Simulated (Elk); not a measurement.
# Mg3Te (I4/mmm) in Elk: equation of state

Aim: energy against volume of Mg3Te in PBEsol, for its equilibrium volume and stiffness.

Program: Elk 11.2.3 (patched build). These are calculated values, not measurements. Logs are shortened: lines on timing, memory, paths and dates and some standing lists are left out, and cuts for length are marked.

## Step 1: The crystal as given

The structure is tetragonal, space group I4/mmm (No. 139). Conventional cell: a = 4.279 Å, b = 4.279 Å, c = 10.565 Å, α = 90.00°, β = 90.00°, γ = 90.00°. Te (site symmetry 4/mmm) has 12 Mg at 3.03 to 3.40 Å as nearest neighbours. Around Mg (site symmetry -4m2) lie 8 Mg at 3.03 to 3.40 Å and 4 Te at 3.40 Å. Around Mg (site symmetry 4/mmm) lie 4 Te at 3.03 Å and 8 Mg at 3.40 Å.

The cell comes from a database or a generator and needn't be the stable form of this composition.

## Step 2: Equation of state, PBEsol, 22.73 Å³/atom (volume scaled by 0.94)

elk.in

```
tasks
  0

xctype
  22

rgkmax
  10.0

gmaxvr
  20.0

lmaxapw
  10

lmaxo
  10

nrmtscf
  1.5

nxlo
  2

lorbcnd
  .true.

nempty
  8

epspot
  1e-06

epsengy
  1e-05

maxscl
  120

stype
  3

swidth
  0.001837466

tforce
  .true.

sppath
  './'

avec
  -3.96027511072 3.96027511072 9.77867481381
  3.96027511072 -3.96027511072 9.77867481381
  3.96027511072 3.96027511072 -9.77867481381

atoms
  2
  'Te.in'
  1
  0.0000000000 0.0000000000 0.0000000000   0.000 0.000 0.000
  'Mg.in'
  3
  0.2500000000 0.7500000000 0.5000000000   0.000 0.000 0.000
  0.7500000000 0.2500000000 0.5000000000   0.000 0.000 0.000
  0.5000000000 0.5000000000 0.0000000000   0.000 0.000 0.000

ngridk
  9 9 9
```

Te.in

```
 'Te'                                       : spsymb
 'tellurium'                                : spname
  -52.0000                                  : spzn
   232600.5708                              : spmass
  0.277350E-06    2.6000    40.9670    600    : rminsp, rmt, rmaxsp, nrmt
  17                                        : nstsp
   1   0   1   2.00000  T                   : nsp, lsp, ksp, occsp, spcore
   2   0   1   2.00000  T
   2   1   1   2.00000  T
   2   1   2   4.00000  T
   3   0   1   2.00000  T
   3   1   1   2.00000  T
   3   1   2   4.00000  T
   3   2   2   4.00000  T
   3   2   3   6.00000  T
   4   0   1   2.00000  T
   4   1   1   2.00000  T
   4   1   2   4.00000  T
   4   2   2   4.00000  F
   4   2   3   6.00000  F
   5   0   1   2.00000  F
   5   1   1   2.00000  F
   5   1   2   2.00000  F
   1                                        : apword
    0.1500   0  F                           : apwe0, apwdm, apwve
   0                                        : nlx
   5                                        : nlorb
   0   2                                    : lorbl, lorbord
    0.1500   0  F                           : lorbe0, lorbdm, lorbve
    0.1500   1  F
   1   2                                    : lorbl, lorbord
    0.1500   0  F                           : lorbe0, lorbdm, lorbve
    0.1500   1  F
   2   2                                    : lorbl, lorbord
    0.1500   0  F                           : lorbe0, lorbdm, lorbve
    0.1500   1  F
   2   2                                    : lorbl, lorbord
    0.1500   0  F                           : lorbe0, lorbdm, lorbve
   -1.5022   0  T
   0   2                                    : lorbl, lorbord
    0.1500   0  F                           : lorbe0, lorbdm, lorbve
   -0.5594   0  T
```

Mg.in

```
 'Mg'                                       : spsymb
 'magnesium'                                : spname
  -12.0000                                  : spzn
   44305.30466                              : spmass
  0.577350E-06    2.2000    43.7580    400    : rminsp, rmt, rmaxsp, nrmt
   5                                        : nstsp
   1   0   1   2.00000  T                   : nsp, lsp, ksp, occsp, spcore
   2   0   1   2.00000  F
   2   1   1   2.00000  F
   2   1   2   4.00000  F
   3   0   1   2.00000  F
   1                                        : apword
    0.1500   0  F                           : apwe0, apwdm, apwve
   0                                        : nlx
  5    : nlorb
   0   2                                    : lorbl, lorbord
    0.1500   0  F                           : lorbe0, lorbdm, lorbve
    0.1500   1  F
   1   2                                    : lorbl, lorbord
    0.1500   0  F                           : lorbe0, lorbdm, lorbve
    0.1500   1  F
   0   2                                    : lorbl, lorbord
    0.1500   0  F                           : lorbe0, lorbdm, lorbve
   -2.9139   0  T
   1   2                                    : lorbl, lorbord
    0.1500   0  F                           : lorbe0, lorbdm, lorbve
   -1.7134   0  T
   2   2
    0.3000   0  F
    0.3000   1  F
```

Potentials or basis: APW+lo converged.

On the command line:

```sh
$ OMP_NUM_THREADS=4 elk
```

INFO.OUT:

```text
┌─────────────────────────┐
│ Elk code version 11.2.3 │
└─────────────────────────┘

All units are atomic (Hartree, Bohr, etc.)

┌─────────────────────────────────────────────────┐
│ Ground-state run starting from atomic densities │
└─────────────────────────────────────────────────┘

Lattice vectors :
  -3.960275111       3.960275111       9.778674814
   3.960275111      -3.960275111       9.778674814
   3.960275111       3.960275111      -9.778674814

Reciprocal lattice vectors :
 -0.1597427508E-16  0.7932763674      0.3212697746
  0.7932763674     -0.1597427508E-16  0.3212697746
  0.7932763674      0.7932763674     -0.2732277087E-17

Unit cell volume      :    613.4662969
Brillouin zone volume :   0.4043420391

Muffin-tin inner radius fraction :   0.1000000000E-01

Nuclei treated as point charges

Species : 1 (Te)
 parameters loaded from : Te.in
 name : tellurium
 nuclear charge    :   -52.00000000
 electronic charge :    52.00000000
 atomic mass :    232600.5708
 muffin-tin radius :    2.600000000
 number of radial points in muffin-tin :    897
 inner part over the whole radius :   0.9944717976E-02
 number on inner part of muffin-tin    :    646
 approximate nuclear radius :   0.8944870508E-04
 number of mesh points to nuclear radius :    338
 atomic positions (lattice), magnetic fields (Cartesian) :
  1 :   0.00000000  0.00000000  0.00000000    0.00000000  0.00000000  0.00000000

Species : 2 (Mg)
 parameters loaded from : Mg.in
 name : magnesium
 nuclear charge    :   -12.00000000
 electronic charge :    12.00000000
 atomic mass :    44305.30466
 muffin-tin radius :    2.200000000
 number of radial points in muffin-tin :    597
 inner part over the whole radius :   0.9846567034E-02
 number on inner part of muffin-tin    :    420
 approximate nuclear radius :   0.5710277704E-04
 number of mesh points to nuclear radius :    193
 atomic positions (lattice), magnetic fields (Cartesian) :
  1 :   0.25000000 -0.25000000  0.50000000    0.00000000  0.00000000  0.00000000
  2 :  -0.25000000  0.25000000  0.50000000    0.00000000  0.00000000  0.00000000
  3 :   0.50000000  0.50000000  0.00000000    0.00000000  0.00000000  0.00000000

Total number of atoms per unit cell :    4
Total muffin-tin volume :    207.4288909
 ratio of muffin-tin to unit cell volume :   0.3381259769

Spin treatment :
 spin-unpolarised

Number of Bravais lattice symmetries :   16
Number of crystal symmetries         :   16
Crystal has inversion symmetry
Real symmetric eigensolver will be used

k-point grid :      9     9     9
k-point offset :    0.000000000       0.000000000       0.000000000
k-point set is reduced with full crystal symmetry group
Total number of k-points :       75

Muffin-tin radius times maximum |G+k| :    10.00000000
 using average radius
Maximum |G+k| for APW functions       :    4.347826087
Maximum (1/2)|G+k|²                   :    9.451795841
Maximum |G| for potential and density :    20.00000000
Constant for pseudocharge density :   13
 order of it for each species :   20  20
 order of it for pair densities of each species (exact exchange by exxq0 0: 24) :   20  17
Radial integration step length :    1

G-vector grid sizes :     72    72    72
Number of G-vectors :    82867

Maximum angular momentum used for
 APW functions            :   10
 outer part of muffin-tin :   10
 inner part of muffin-tin :    2

Total nuclear charge    :   -88.00000000
Total core charge       :    42.00000000
Total valence charge    :    46.00000000
Total excess charge     :    0.000000000
Total electronic charge :    88.00000000

Effective Wigner radius, rₛ :    1.185058552

Number of empty states         :     32
Total number of valence states :     56
Total number of core states    :     42

Conduction state local-orbitals added automatically
Third-order local-orbitals added for an l without core states : F
Total number of local-orbitals :    602

Exchange-correlation functional :     22     0     0
 PBEsol, Phys. Rev. Lett. 100, 136406 (2008)
 gradient requirement :    1
[... 52 lines left out ...]
 electron kinetic            :      7784.5739554428
 core electron kinetic       :      7420.0267491908
 Coulomb                     :     -14957.018358398
 Coulomb potential           :     -11936.825351906
 nuclear-nuclear             :     -677.35461547202
 electron-nuclear            :     -16632.916242132
 Madelung                    :     -8988.6056824446
 xc potential                :     -290.46967239143
 exchange                    :     -216.55476941227
 correlation                 :     -4.7620260890603
 electron entropic           :    -0.67396272700474E-03
 total energy                :     -7393.7618724189

Density of states at Fermi energy :    62.02240757
 (states/Hartree/unit cell)

Estimated indirect band gap :   0.8973387342E-03
 from k-point 53 to k-point 50
Estimated direct band gap   :   0.1543393608E-01
 at k-point 14

Charges :
 core                        :    42.00000000
 valence                     :    46.00000000
 interstitial                :    6.580719624
 muffin-tins (core leakage)
  species : 1 (Te)
   atom 1                    :    50.01616251     (  0.4048842646E-03)
  species : 2 (Mg)
   atom 1                    :    10.47185205     ( -0.3406489082E-06)
   atom 2                    :    10.47185205     ( -0.3406489082E-06)
   atom 3                    :    10.45941377     ( -0.3406489095E-06)
 total in muffin-tins        :    81.41928038
 total calculated charge     :    87.99959618
 total charge                :    88.00000000
 error                       :   0.4038160984E-03

RMS change in Kohn-Sham potential (target) :   0.6917569812E-08 (  0.1000000000E-05)
Absolute change in total energy (target)   :   0.9280704035E-05 (  0.1000000000E-04)

Convergence targets achieved

┌──────────────────┐
│ Loop number : 16 │
└──────────────────┘

Energies :
 Fermi                       :     0.20823332580164
 sum of occupied eigenvalues :     -4442.7210685943
 electron kinetic            :      7784.5739558796
 core electron kinetic       :      7420.0267493519
 Coulomb                     :     -14957.018358660
 Coulomb potential           :     -11936.825351857
 nuclear-nuclear             :     -677.35461547202
 electron-nuclear            :     -16632.916242671
 Madelung                    :     -8988.6056827321
 xc potential                :     -290.46967261714
 exchange                    :     -216.55476942372
 correlation                 :     -4.7620260892700
 electron entropic           :    -0.67396272727811E-03
 total energy                :     -7393.7618722566

Density of states at Fermi energy :    62.02240761
 (states/Hartree/unit cell)

Estimated indirect band gap :   0.8973387548E-03
 from k-point 53 to k-point 50
Estimated direct band gap   :   0.1543393615E-01
 at k-point 14

Charges :
 core                        :    42.00000000
 valence                     :    46.00000000
 interstitial                :    6.580719620
 muffin-tins (core leakage)
  species : 1 (Te)
   atom 1                    :    50.01616251     (  0.4048842645E-03)
  species : 2 (Mg)
   atom 1                    :    10.47185204     ( -0.3406489095E-06)
   atom 2                    :    10.47185204     ( -0.3406489095E-06)
   atom 3                    :    10.45941378     ( -0.3406489086E-06)
 total in muffin-tins        :    81.41928038
 total calculated charge     :    87.99959618
 total charge                :    88.00000000
 error                       :   0.4038160983E-03

┌──────────────────────────────┐
│ Self-consistent loop stopped │
└──────────────────────────────┘

Warning : core states of species 1 leak from the muffin-tin :   0.4048842645E-03

Wrote STATE.OUT

Warning : forces can be off the total's slope at a low rgkmax or by a GGA

Forces :
 species :    1 (Te)
  atom :    1
   Hellmann-Feynman          :     0.00000000    0.00000000    0.00000000
   IBS                       :    -0.00000000    0.00000000   -0.00000000
   total force               :    -0.00000000    0.00000000    0.00000000
   total magnitude           :     0.00000000
 species :    2 (Mg)
  atom :    1
   Hellmann-Feynman          :    -0.00000000    0.00000000    0.00000000
   IBS                       :     0.00000000   -0.00000000   -0.00000000
   total force               :    -0.00000000    0.00000000   -0.00000000
   total magnitude           :     0.00000000
  atom :    2
   Hellmann-Feynman          :     0.00000000    0.00000000   -0.00000000
   IBS                       :    -0.00000000    0.00000000    0.00000000
   total force               :    -0.00000000    0.00000000    0.00000000
   total magnitude           :     0.00000000
  atom :    3
   Hellmann-Feynman          :     0.00000000    0.00000000   -0.00000000
   IBS                       :     0.00000000   -0.00000000    0.00000000
   total force               :     0.00000000   -0.00000000    0.00000000
   total magnitude           :     0.00000000
```

Wall time 4.6 min (4 threads of Intel Xeon Platinum 8488C (Sapphire Rapids), shared host); peak memory 0.93 GiB.

What came out:

```
Free energy                          : -201194.5101 eV
Band gap on the k mesh               : none (metal or under the smearing width)
Density of states at the Fermi level : 2.28 states/eV per cell
```

Caveat: some core charge leaks from the spheres.

## Step 3: Equation of state, PBEsol, 23.21 Å³/atom (volume scaled by 0.96)

Changes to elk.in since step 2:

```diff
@@ -52,5 +52,5 @@
 avec
-  -3.96027511072 3.96027511072 9.77867481381
-  3.96027511072 -3.96027511072 9.77867481381
-  3.96027511072 3.96027511072 -9.77867481381
+  -3.98816529098 3.98816529098 9.84754098973
+  3.98816529098 -3.98816529098 9.84754098973
+  3.98816529098 3.98816529098 -9.84754098973
```

Te.in is that of step 2.

Mg.in is that of step 2.

Potentials or basis: APW+lo converged.

On the command line:

```sh
$ OMP_NUM_THREADS=4 elk
```

Run time: 5 min. Hardware: 4 threads of Intel Xeon Platinum 8488C (Sapphire Rapids), shared host; peak memory 0.96 GiB.

Results (log left out):

| Property | Result |
| --- | --- |
| Free energy | -201194.5220 eV |
| Band gap on the k mesh | none (metal or under the smearing width) |
| Density of states at the Fermi level | 2.34 states/eV per cell |

Caveat: some core charge leaks from the spheres.

## Step 4: Equation of state, PBEsol, 23.69 Å³/atom (volume scaled by 0.98)

Changes to elk.in since step 3:

```diff
@@ -52,5 +52,5 @@
 avec
-  -3.98816529098 3.98816529098 9.84754098973
-  3.98816529098 -3.98816529098 9.84754098973
-  3.98816529098 3.98816529098 -9.84754098973
+  -4.01567074851 4.01567074851 9.91545721186
+  4.01567074851 -4.01567074851 9.91545721186
+  4.01567074851 4.01567074851 -9.91545721186
```

Te.in is that of step 3.

Mg.in is that of step 3.

On the command line:

```sh
$ OMP_NUM_THREADS=4 elk
```

It took 5.1 min on 4 threads of Intel Xeon Platinum 8488C (Sapphire Rapids), shared host; peak memory 0.97 GiB.

Results (log left out):

```
Free energy                          : -201194.5232 eV
Band gap on the k mesh               : none (metal or under the smearing width)
Density of states at the Fermi level : 2.41 states/eV per cell
```

Caveat: some core charge leaks from the spheres.

## Step 5: Equation of state, PBEsol, 24.18 Å³/atom

Changes to elk.in since step 4:

```diff
@@ -52,5 +52,5 @@
 avec
-  -4.01567074851 4.01567074851 9.91545721186
-  4.01567074851 -4.01567074851 9.91545721186
-  4.01567074851 4.01567074851 -9.91545721186
+  -4.04280448198 4.04280448198 9.98245557662
+  4.04280448198 -4.04280448198 9.98245557662
+  4.04280448198 4.04280448198 -9.98245557662
```

Te.in is that of step 4.

Mg.in is that of step 4.

On the command line:

```sh
$ OMP_NUM_THREADS=4 elk
```

Wall time 5.4 min (4 threads of Intel Xeon Platinum 8488C (Sapphire Rapids), shared host); peak memory 0.99 GiB.

It converged, with:

| Item | Value |
| --- | --- |
| Free energy | -201194.5150 eV |
| Band gap on the k mesh | none (metal or under the smearing width) |
| Density of states at the Fermi level | 2.47 states/eV per cell |

Caveat: some core charge leaks from the spheres.

## Step 6: Equation of state, PBEsol, 24.66 Å³/atom (volume scaled by 1.02)

Changes to elk.in since step 5:

```diff
@@ -52,5 +52,5 @@
 avec
-  -4.04280448198 4.04280448198 9.98245557662
-  4.04280448198 -4.04280448198 9.98245557662
-  4.04280448198 4.04280448198 -9.98245557662
+  -4.06957880183 4.06957880183 10.04856648064
+  4.06957880183 -4.06957880183 10.04856648064
+  4.06957880183 4.06957880183 -10.04856648064
```

Te.in is that of step 5.

Mg.in is that of step 5.

Potentials or basis: APW+lo converged.

On the command line:

```sh
$ OMP_NUM_THREADS=4 elk
```

Wall time 5.4 min (4 threads of Intel Xeon Platinum 8488C (Sapphire Rapids), shared host); peak memory 1 GiB.

The run converged. Its results:

- Free energy: -201194.4981 eV
- Band gap on the k mesh: none (metal or under the smearing width)
- Density of states at the Fermi level: 2.54 states/eV per cell

Caveat: some core charge leaks from the spheres.

## Step 7: Equation of state, PBEsol, 25.14 Å³/atom (volume scaled by 1.04)

Changes to elk.in since step 6:

```diff
@@ -52,5 +52,5 @@
 avec
-  -4.06957880183 4.06957880183 10.04856648064
-  4.06957880183 -4.06957880183 10.04856648064
-  4.06957880183 4.06957880183 -10.04856648064
+  -4.09600537881 4.09600537881 10.11381874073
+  4.09600537881 -4.09600537881 10.11381874073
+  4.09600537881 4.09600537881 -10.11381874073
```

Te.in is that of step 6.

Mg.in is that of step 6.

On the command line:

```sh
$ OMP_NUM_THREADS=4 elk
```

Run time: 5.5 min. Hardware: 4 threads of Intel Xeon Platinum 8488C (Sapphire Rapids), shared host; peak memory 1 GiB.

Results (log left out):

- Free energy: -201194.4735 eV
- Band gap on the k mesh: none (metal or under the smearing width)
- Density of states at the Fermi level: 2.60 states/eV per cell

Caveat: some core charge leaks from the spheres.

## Step 8: Equation of state, PBEsol, 25.63 Å³/atom (volume scaled by 1.06)

Changes to elk.in since step 7:

```diff
@@ -52,5 +52,5 @@
 avec
-  -4.09600537881 4.09600537881 10.11381874073
-  4.09600537881 -4.09600537881 10.11381874073
-  4.09600537881 4.09600537881 -10.11381874073
+  -4.12209528842 4.12209528842 10.17823970520
+  4.12209528842 -4.12209528842 10.17823970520
+  4.12209528842 4.12209528842 -10.17823970520
```

Te.in is that of step 7.

Mg.in is that of step 7.

On the command line:

```sh
$ OMP_NUM_THREADS=4 elk
```

Run time: 5.6 min. Hardware: 4 threads of Intel Xeon Platinum 8488C (Sapphire Rapids), shared host; peak memory 1 GiB.

It converged, with:

| Quantity | Value |
| --- | --- |
| Free energy | -201194.4420 eV |
| Band gap on the k mesh | none (metal or under the smearing width) |
| Density of states at the Fermi level | 2.67 states/eV per cell |

Caveat: some core charge leaks from the spheres.

## Step 9: Equation of state, PBEsol

Potentials or basis: APW+lo converged.

This step only gathers the single runs of the series.

What came out:

| Quantity | Value |
| --- | --- |
| Equilibrium volume | 23.51 Å³/atom |
| Bulk modulus at fixed shape and positions | 40 GPa |
| Pressure derivative of the bulk modulus | 4.1 |

Energy against volume, from the lowest point:
| volume (Å³/atom) | energy (meV/atom) |
| --- | --- |
| 22.727 | 3.28 |
| 23.210 | 0.31 |
| 23.694 | 0.00 |
| 24.177 | 2.07 |
| 24.661 | 6.28 |
| 25.144 | 12.43 |
| 25.628 | 20.32 |

Caveat: the cell was scaled at fixed shape and fractional positions, which overstates the stiffness of a crystal with free parameters, most of all of layers and chains.
